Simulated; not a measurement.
# SiO₂ with one O vacancy: a line through an energy map

Aim: follow the energy of SiO₂ with one O vacancy (11 atoms in the cell) along one coordinate, shift of O10 across the path, along a normal, with the other held at path of O10 from its site (0) to the vacancy (1), 2.625 Å = 0.125.

Method: DFT PBEsol, scalar-relativistic, plane waves, PAW.

29 further runs of the same task are left out: 29 set aside as unsound or not needed.

## (1) The system as given

Symmetry: P4_12_12, No. 92, tetragonal system. Conventional cell: a = 5.028 Å, b = 5.028 Å, c = 7.009 Å, α = 90.00°, β = 90.00°, γ = 90.00°. Si (site symmetry 2) is surrounded by 4 O at 1.62 Å. O (site symmetry 1) has 2 Si at 1.62 Å as nearest neighbours.

As a file:

```xyz
12
Lattice="5.0281 0.0000 0.0000 0.0000 5.0281 0.0000 0.0000 0.0000 7.0089" Properties=species:S:1:pos:R:3 pbc="T T T"
Si    1.4987    1.4987    0.0000
Si    1.0153    4.0127    1.7522
Si    3.5294    3.5294    3.5044
Si    4.0127    1.0153    5.2567
O     1.2045    0.5126    1.2502
O     2.0014    3.7186    3.0024
O     3.8235    4.5154    4.7547
O     3.0267    1.3095    6.5069
O     3.7186    2.0014    4.0064
O     4.5154    3.8235    2.2542
O     1.3095    3.0267    0.5020
O     0.5126    1.2045    5.7587
```

It is the result of an earlier relaxation at this level (volume 14.77 Å³/atom; gap on the mesh: 5.57 eV).

## (2) What is varied

Atoms count from 1 in the order of the input.

An atom moved over a plane that holds its own site and a neighbouring vacancy.

The axes are (1) path of O10 from its site (0) to the vacancy (1), 2.625 Å: 11 values from −0.125 to 1.125; (2) shift of O10 across the path, along a normal: 9 values from −0.900 Å.

Nothing else is relaxed (all other atoms held at the sites of the perfect crystal). Points are written as (first, second).

## (3) Point (0.125, −0.450 Å)

Input file input.yaml:

```yaml
crystal:
  lattice:
    - [5.0280710349, 0.0, 0.0]
    - [0.0, 5.0280710349, 0.0]
    - [0.0, 0.0, 7.008869821]
  atoms:
    - { symbol: Si, position: [0.2980688287, 0.2980688287, 0.0] }
    - { symbol: Si, position: [0.2019311713, 0.7980688287, 0.25] }
    - { symbol: Si, position: [0.7019311713, 0.7019311713, 0.5] }
    - { symbol: Si, position: [0.7980688287, 0.2019311713, 0.75] }
    - { symbol: O, position: [0.3980463861, 0.7395636057, 0.4283767504] }
    - { symbol: O, position: [0.7604363943, 0.8980463861, 0.6783767504] }
    - { symbol: O, position: [0.6019536139, 0.2604363943, 0.9283767504] }
    - { symbol: O, position: [0.7395636057, 0.3980463861, 0.5716232496] }
    - { symbol: O, position: [0.8980463861, 0.7604363943, 0.3216232496] }
    - { symbol: O, position: [0.269733006, 0.5136949214, 0.0240758971] }
    - { symbol: O, position: [0.1019536139, 0.2395636057, 0.8216232496] }
basis:
  ecutwfc: 420
kpoints:
  mp_grid: { grid: [4, 4, 4] }
hamiltonian:
  xc: pbesol
  pseudopotentials: { kind: paw, paw: { folder: soft_1 } }
scf:
  occupations: { method: gaussian, width: 0.05 }
output:
  forces: true
  stress: true
  eigenvalues: true
```

Command:

```sh
$ dft run input.yaml --threads 4 --pin off --max-ram 8192MiB --backend cpu --events-out ev --progress --plain --runs-dir out
```

What it wrote, shortened:

```text
Warning: <dir> the record states the generating functional pbe (its physics header spells it `PBE`), which answers neither for hamiltonian.xc's functional nor for the pbesol family's — results may be inconsistent (PPs are generated against a specific XC)
[...]
Warning: RAYON_NUM_THREADS=4 ignored (pool sized by the plan → 4); use --threads N
[...]
Pseudopotentials: kind: paw
Pseudopotential: Si, paw, valence charge 4, recommended cutoff 420 eV (normal), <dir>
Pseudopotential: O, paw, valence charge 6, recommended cutoff 420 eV (normal), <dir>
Functional definition: PBEsol
[...]
Crystal: 11 atoms, lattice volume = 177.195 Å³
Basis set: ecut = 420 eV, 3491 PW (Γ), exchange–correlation on 72×72×96 points (8 copies of the dense FFT grid, shifted against one another)
[...]
SCF converged after 10 iterations
Free energy (F): -6407.768002 eV
[...]
E sigma→0 (E₀):  -6407.768002 eV
Fermi energy:    3.732324 eV
[...]
--- Forces (eV/Å), atoms counted from 1 ---
  atom   1  Si     9.97755561   -76.11727139   -13.63691182
  atom   2  Si     0.66271809     2.05302424    -2.86924382
  atom   3  Si     0.25916217    -0.26121444     1.11706500
  atom   4  Si     0.47135113    -0.05356708     1.01356272
  atom   5  O     -0.31899806    -0.48593951    -0.26668213
  atom   6  O     -0.20835990    -0.43517828    -0.61618169
  atom   7  O      1.43302252    -1.52146391    -0.45135285
  atom   8  O     -0.08878182     0.22806786    -0.45562548
[...]
--- Stress (GPa, compression-positive) ---
        4.476437     -10.592876      -0.168784
      -10.592878      73.576264      15.806811
       -0.168787      15.806816      -0.198765
  P = ⅓ Tr σ = 25.9513 GPa (259.513 kbar)
--- Band table (eV; the first three rows and the last of 36) ---
[...]
```

It took 6 s on 4 threads of Arm Neoverse V2, shared host; peak memory 0.5 GiB.

## (4) The run at (0.125, −0.225 Å)

input.yaml, as its differences from that of step 3:

```diff
@@ -15,3 +15,3 @@
     - { symbol: O, position: [0.8980463861, 0.7604363943, 0.3216232496] }
-    - { symbol: O, position: [0.269733006, 0.5136949214, 0.0240758971] }
+    - { symbol: O, position: [0.2637801508, 0.5265742677, 0.0545216671] }
     - { symbol: O, position: [0.1019536139, 0.2395636057, 0.8216232496] }
@@ -30 +30,5 @@
   eigenvalues: true
+  write_density: true
+  write_potential: true
+  elf: true
+  volumetric_format: npy
```

Command:

```sh
$ dft run input.yaml --threads 4 --pin off --max-ram 8192MiB --backend cpu --events-out ev --progress --plain --runs-dir out
```

What it wrote:

```text
Warning: <dir> the record states the generating functional pbe (its physics header spells it `PBE`), which answers neither for hamiltonian.xc's functional nor for the pbesol family's — results may be inconsistent (PPs are generated against a specific XC)
Warning: <dir> the record states the generating functional pbe (its physics header spells it `PBE`), which answers neither for hamiltonian.xc's functional nor for the pbesol family's — results may be inconsistent (PPs are generated against a specific XC)
Warning: RAYON_NUM_THREADS=4 ignored (pool sized by the plan → 4); use --threads N
Engine: dft, aarch64-unknown-linux-gnu
[... 4 set-up lines as earlier in the session ...]
  exchange = pbesol_x
  correlation = pbesol_c
Crystal: 11 atoms, lattice volume = 177.195 Å³
Basis set: ecut = 420 eV, 3491 PW (Γ), exchange–correlation on 72×72×96 points (8 copies of the dense FFT grid, shifted against one another)
Bands: 40, of which v1, the nominal top of the filled ones, is band 29 counted from 1 (28 counted from 0)
Symmetry: 1 space group operations
Space group: P1 (ITA 1), of the structure as read, at distance tolerance 5.6e-5 Å
k-points: 36 of 64 (time reversal used)
Non-local potential: Si, projectors of the file, l = 0: 2, l = 1: 2, l = 2: 1
Non-local potential: O, projectors of the file, l = 0: 2, l = 1: 2, l = 2: 1
PAW form: soft (Blöchl's): semilocal exchange-correlation on the pseudo side does not see the compensation charge
PAW frozen core: Si, regenerated for the run's functional, and the local potential with it (the file was generated under x = pbe(κ = 0.804, μ = 0.2195149727645171), c = pbe(β = 0.06672455060314922))
PAW frozen core: O, regenerated for the run's functional, and the local potential with it (the file was generated under x = pbe(κ = 0.804, μ = 0.2195149727645171), c = pbe(β = 0.06672455060314922))
PAW one-centre angular grid: Si, 110 points (default); XC on 64 Gauss nodes
PAW one-centre angular grid: O, 110 points (default); XC on 64 Gauss nodes
Initial density: superposition of atomic densities (chi_scale 0.1, normalization cell, long waves kept (reshape's long-wave potential 0.22 eV rms))
Initial wavefunctions: pseudopotential atomic-orbital guess
Functional: x = pbesol(κ = 0.804, μ = 0.12345679012345678), c = pbesol(β = 0.046)
SCF iter   1: F=—  HF=-6422.414520 eV  |F-HF|=—  |Δ(HF+E_count)|=         —  Δρ=1.21e-1  dr2=2.26e1  ethr=3.10e-3  ⟨swp⟩=7.1  Hψ=7748  notcnv=0  defer=36
preconditioner: auto → Resta (q_TF=auto, 2.265 Å⁻¹)  ε∞=2.6  [insulator: Δε(μ)=3.533 eV  Ē_g=16.362 eV  σ=0.050 eV  W_gap=1.00  n_scr=36 (ndim 8)  ℏωp=20.9 eV  f_vac=0.120  D(μ)=0.00/eV (n_scr^D=0)  ε∞_Penn≈2.6]
SCF iter   2: F=—  HF=-6415.998241 eV  |F-HF|=—  |Δ(HF+E_count)|=    6.42e0  Δρ=4.17e-2  dr2=1.42e0  ethr=3.10e-3  ⟨swp⟩=4.8  Hψ=4030  notcnv=0  defer=219
SCF iter   3: F=—  HF=-6415.763250 eV  |F-HF|=—  |Δ(HF+E_count)|=   2.35e-1  Δρ=1.88e-2  dr2=4.07e-1  ethr=2.44e-3  ⟨swp⟩=2.2  Hψ=1917  notcnv=0  defer=215
SCF iter   4: F=—  HF=-6415.732973 eV  |F-HF|=—  |Δ(HF+E_count)|=   3.03e-2  Δρ=2.17e-3  dr2=9.68e-3  ethr=7.02e-4  ⟨swp⟩=2.9  Hψ=2383  notcnv=0  defer=215
SCF iter   5: F=—  HF=-6415.742073 eV  |F-HF|=—  |Δ(HF+E_count)|=   9.10e-3  Δρ=1.72e-3  dr2=4.16e-3  ethr=1.67e-5  ⟨swp⟩=2.1  Hψ=2364  notcnv=0  defer=215
SCF iter   6: F=—  HF=-6415.742647 eV  |F-HF|=—  |Δ(HF+E_count)|=   5.74e-4  Δρ=4.36e-4  dr2=3.46e-4  ethr=7.16e-6  ⟨swp⟩=2.0  Hψ=2250  notcnv=0  defer=215
SCF iter   7: F=—  HF=-6415.743225 eV  |F-HF|=—  |Δ(HF+E_count)|=   5.78e-4  Δρ=1.11e-4  dr2=2.73e-5  ethr=5.97e-7  ⟨swp⟩=2.1  Hψ=2214  notcnv=0  defer=214
SCF iter   8: F=—  HF=-6415.743525 eV  |F-HF|=—  |Δ(HF+E_count)|=   3.00e-4  Δρ=5.00e-5  dr2=3.68e-6  ethr=4.71e-8  ⟨swp⟩=2.0  Hψ=2149  notcnv=0  defer=214
SCF iter   9: F=—  HF=-6415.743531 eV  |F-HF|=—  |Δ(HF+E_count)|=   5.73e-6  Δρ=2.31e-5  dr2=7.79e-7  ethr=6.34e-9  ⟨swp⟩=2.0  Hψ=2270  notcnv=0  defer=214
SCF iter  10: F=-6415.743532 eV  HF=-6415.743531 eV  |F-HF|=1.98e-7  |Δ(HF+E_count)|=   8.66e-7  Δρ=4.73e-6  dr2=4.87e-8  ethr=1.72e-10  ⟨swp⟩=19.4  Hψ=14862  notcnv=0
SCF 1 converged in 10 iterations: F = -6415.743532 eV  dr2 = 4.87e-8
SCF converged after 10 iterations
Free energy (F): -6415.743532 eV
Harris-Foulkes:  -6415.743531 eV  (|F-HF|=1.98e-7)
Internal energy: -6415.743532 eV  (E = F + TS)
E sigma→0 (E₀):  -6415.743532 eV
Fermi energy:    4.164064 eV
--- Per-component energies (eV) ---
  E_band       = -354.809978
  E_kinetic    = 1382.658997
  E_local      = -4311.613112  (includes V_loc(G=0)·N_el)
  E_nonlocal   = 466.339758
  E_hartree    = 1630.934338
  E_xc         = -722.122887
  E_vxc        = -830.364118  (∫ρ·V_xc dr)
  E_paw        = -3101.213437  (= ΣΔE_a)
  E_vpaw       = -323.700576  (= ΣTr[D̂ρ^β])
  E_aug_tail   = 0.005893  (compensation charges beyond the density's cutoff)
  E_ewald      = -1761.106340
  E_core_change = 0.373258  (= ΣΔE_core)
  E_smearing   = -0.000000  (= −TS)
  E_closure    = -0.000000  (closes the sum)
  Σ components = -6415.743532   (vs F -6415.743532, Δ=0.00e0)
--- Forces (eV/Å), atoms counted from 1 ---
  atom   1  Si     5.40547078   -38.27955768   -12.61332807
  atom   2  Si     0.80172511     1.48297055    -3.20143643
  atom   3  Si     0.15189558    -0.15658316     0.66799814
  atom   4  Si     0.26434601    -0.04457334     0.61537535
  atom   5  O     -0.13787277    -0.40975505    -0.04982648
  atom   6  O     -0.11639574    -0.26616974    -0.36447515
  atom   7  O      0.80481106    -0.75833973    -0.34770853
  atom   8  O     -0.04961447     0.11965081    -0.27058032
  atom   9  O      0.03857043    -0.33714150    -0.24880038
  atom  10  O     -6.54990798    39.59684962    16.74886392
  atom  11  O     -0.61305981    -0.94731667    -0.93601407
  max |Σ_I F_I| component: 6.80e-5 eV/Å
--- Stress (GPa, compression-positive) ---
        2.840786      -6.484790      -0.881500
       -6.484792      35.645385      15.309260
       -0.881499      15.309262       2.085131
  P = ⅓ Tr σ = 13.5238 GPa (135.238 kbar)
--- Band table (eV; the first three rows and the last of 36) ---
  k-point 0: bands = ["-18.7951", "-18.3176", "-17.6610", "-16.9351", "-16.6501", "-16.6012", "-16.2129", "-8.5809", "-6.8871", "-6.0133", "-5.0986", "-4.8904", "-4.6046", "-4.3679", "-3.0587", "-2.5200", "-2.3804", "-2.1982", "-1.7954", "-1.5320", "-1.3605", "-1.2369", "-0.8503", "-0.6434", "-0.5333", "-0.0070", "0.2234", "0.6248", "1.7410", "6.5957", "7.0436", "7.7909", "8.6174", "9.0380", "9.7864", "10.3780", "10.4375", "10.9704", "11.1318", "11.4507"]
  k-point 1: bands = ["-18.7534", "-18.4120", "-17.5780", "-16.9351", "-16.6759", "-16.6081", "-16.2131", "-8.5010", "-7.1414", "-5.7778", "-5.0610", "-4.8792", "-4.6643", "-4.4288", "-3.0801", "-2.5033", "-2.3136", "-2.1599", "-1.7873", "-1.5672", "-1.4176", "-1.2774", "-0.8704", "-0.5686", "-0.5196", "-0.0452", "0.2056", "0.5740", "1.8662", "6.2344", "7.2914", "7.9518", "8.5637", "9.0129", "9.9021", "10.1819", "10.5366", "10.9282", "11.2276", "11.5141"]
  k-point 2: bands = ["-18.6811", "-18.5272", "-17.5010", "-16.9350", "-16.7092", "-16.6113", "-16.2133", "-8.4016", "-7.3611", "-5.5873", "-5.0096", "-4.8721", "-4.7172", "-4.5137", "-3.0979", "-2.4802", "-2.2402", "-2.1534", "-1.7697", "-1.5747", "-1.4970", "-1.2951", "-0.9025", "-0.5397", "-0.4593", "-0.0902", "0.1919", "0.5182", "1.9943", "5.9888", "7.3827", "8.3028", "8.4837", "8.8247", "9.8417", "10.3076", "10.6044", "10.9573", "11.2305", "11.4098"]
  k-point 35: bands = ["-18.5589", "-17.9785", "-17.6305", "-17.5595", "-16.8138", "-16.4878", "-16.4306", "-6.9671", "-6.9539", "-6.6737", "-5.6715", "-4.5846", "-4.3675", "-3.9983", "-3.3195", "-2.7089", "-2.2256", "-2.1766", "-2.0317", "-1.6750", "-1.6410", "-1.3744", "-0.9202", "-0.6740", "-0.5740", "-0.1914", "-0.0721", "0.1069", "2.4473", "6.2334", "7.7721", "7.8983", "9.4604", "9.5951", "9.8966", "10.1829", "10.3095", "10.3931", "10.6774", "11.0216"]
```

Run time: 8.3 s. Hardware: 4 threads of Arm Neoverse V2, shared host; peak memory 0.52 GiB.

Density in a lattice plane of the grid's cell (edges 5.03 and 7.01 Å, at 0.240 of the third edge), which holds O.

Values in e/Å³, 12 rows by 8 columns:
```
0.64 1.58 0.66 0.43 2.78 7.33 1.10 0.20
2.90 7.69 1.12 0.19 0.63 1.56 0.66 0.45
1.38 2.65 0.46 0.06 0.10 0.29 0.17 0.29
0.21 0.18 0.06 0.02 0.04 0.27 0.57 0.31
0.05 0.02 0.01 0.01 0.04 0.36 0.89 0.33
0.02 0.00 0.00 0.00 0.03 0.17 0.37 0.14
0.01 0.00 0.00 0.00 0.01 0.03 0.05 0.03
0.01 0.01 0.01 0.01 0.01 0.01 0.01 0.01
0.01 0.03 0.05 0.03 0.01 0.00 0.00 0.00
0.02 0.08 0.15 0.11 0.04 0.02 0.01 0.01
0.04 0.16 0.29 0.24 0.20 0.17 0.06 0.02
0.10 0.29 0.23 0.33 1.31 2.53 0.45 0.06
```
Columns run along the first of these edges and rows up along the second, over one cell in 8 and 12 even steps from the bottom left corner. Atoms in the plane (fractional): O at (0.60, 0.93), O at (0.10, 0.82).

ELF in the same plane.

Ten even steps from ' ' (0.00) to '@' (0.85):
```
**##%%%%++::..++@@@@**++%%@@##::  --
%%@@@@@@@@++::++%%@@##++%%@@##::::**
@@**++%%@@##::::**%%@@@@@@@@++::++@@
@@**++%%@@##::  --**##%%%%++::..++@@
@@@@@@@@@@##::    ::----::..::::--%%
**%%%%%%%%++..      ..::------::..--
::--==++==::        ::==**####++--..
      ....        ..==**##%%%%##++::
                  ::==**%%%%%%##++--
                  ..==**##%%%%##++::
                    ::==++****++--..
                      ..::--::..    
        ..                          
    ..::::::::..                    
  ..::--====--::..                  
  ::--==++++++--::                  
..::==++******==::..  ......        
  ::==++**++++--::::--==++==::      
  ::--------::::==**%%%%%%%%++..    
::--==--::--::--%%@@@@@@@@@@##::    
```
Columns run along the first of these edges and rows up along the second, over one cell in 18 and 20 even steps from the bottom left corner. Atoms in the plane (fractional): O at (0.60, 0.93), O at (0.10, 0.82).

Both are smooth fields of the valence electrons: close to the nuclei they are not physical.

Outside the cores ELF peaks at 1.00 on the Si–Si line, 1.0 Å from Si; 0.86 beside O, off the lines to its neighbours, 0.6 Å from O; 0.85 on the O–Si line, 0.7 Å from O.

## (5) Grid point (0.125, 0.000 Å)

input.yaml, as its differences from that of step 4:

```diff
@@ -15,3 +15,3 @@
     - { symbol: O, position: [0.8980463861, 0.7604363943, 0.3216232496] }
-    - { symbol: O, position: [0.2637801508, 0.5265742677, 0.0545216671] }
+    - { symbol: O, position: [0.2578272957, 0.5394536139, 0.0849674372] }
     - { symbol: O, position: [0.1019536139, 0.2395636057, 0.8216232496] }
@@ -30,5 +30 @@
   eigenvalues: true
-  write_density: true
-  write_potential: true
-  elf: true
-  volumetric_format: npy
```

Command:

```sh
$ dft run input.yaml --threads 4 --pin off --max-ram 8192MiB --backend cpu --events-out ev --progress --plain --runs-dir out
```

What it wrote, shortened:

```text
[...]
SCF converged after 10 iterations
Free energy (F): -6420.302313 eV
[...]
E sigma→0 (E₀):  -6420.302313 eV
Fermi energy:    4.372614 eV
[...]
--- Forces (eV/Å), atoms counted from 1 ---
  atom   1  Si     1.93592065   -15.34497845    -5.64731060
  atom   2  Si     0.75116863     1.36312938    -2.69380347
  atom   3  Si     0.01915161    -0.01669372     0.21006317
  atom   4  Si     0.07457083    -0.06664138     0.18711114
  atom   5  O      0.08609924    -0.19150492     0.28665058
  atom   6  O     -0.02722756    -0.09003687    -0.09716552
  atom   7  O      0.34599486    -0.13962709    -0.16885628
  atom   8  O     -0.01323853     0.00693540    -0.08164507
[...]
--- Stress (GPa, compression-positive) ---
        1.870402      -3.140974      -0.394952
       -3.140970      11.013882       9.469600
       -0.394947       9.469597       2.167091
  P = ⅓ Tr σ = 5.0171 GPa (50.171 kbar)
--- Band table (eV; the first three rows and the last of 36) ---
[...]
```

It took 6.1 s on 4 threads of Arm Neoverse V2, shared host; peak memory 0.5 GiB.

(Part 1 of 3 ends here.)
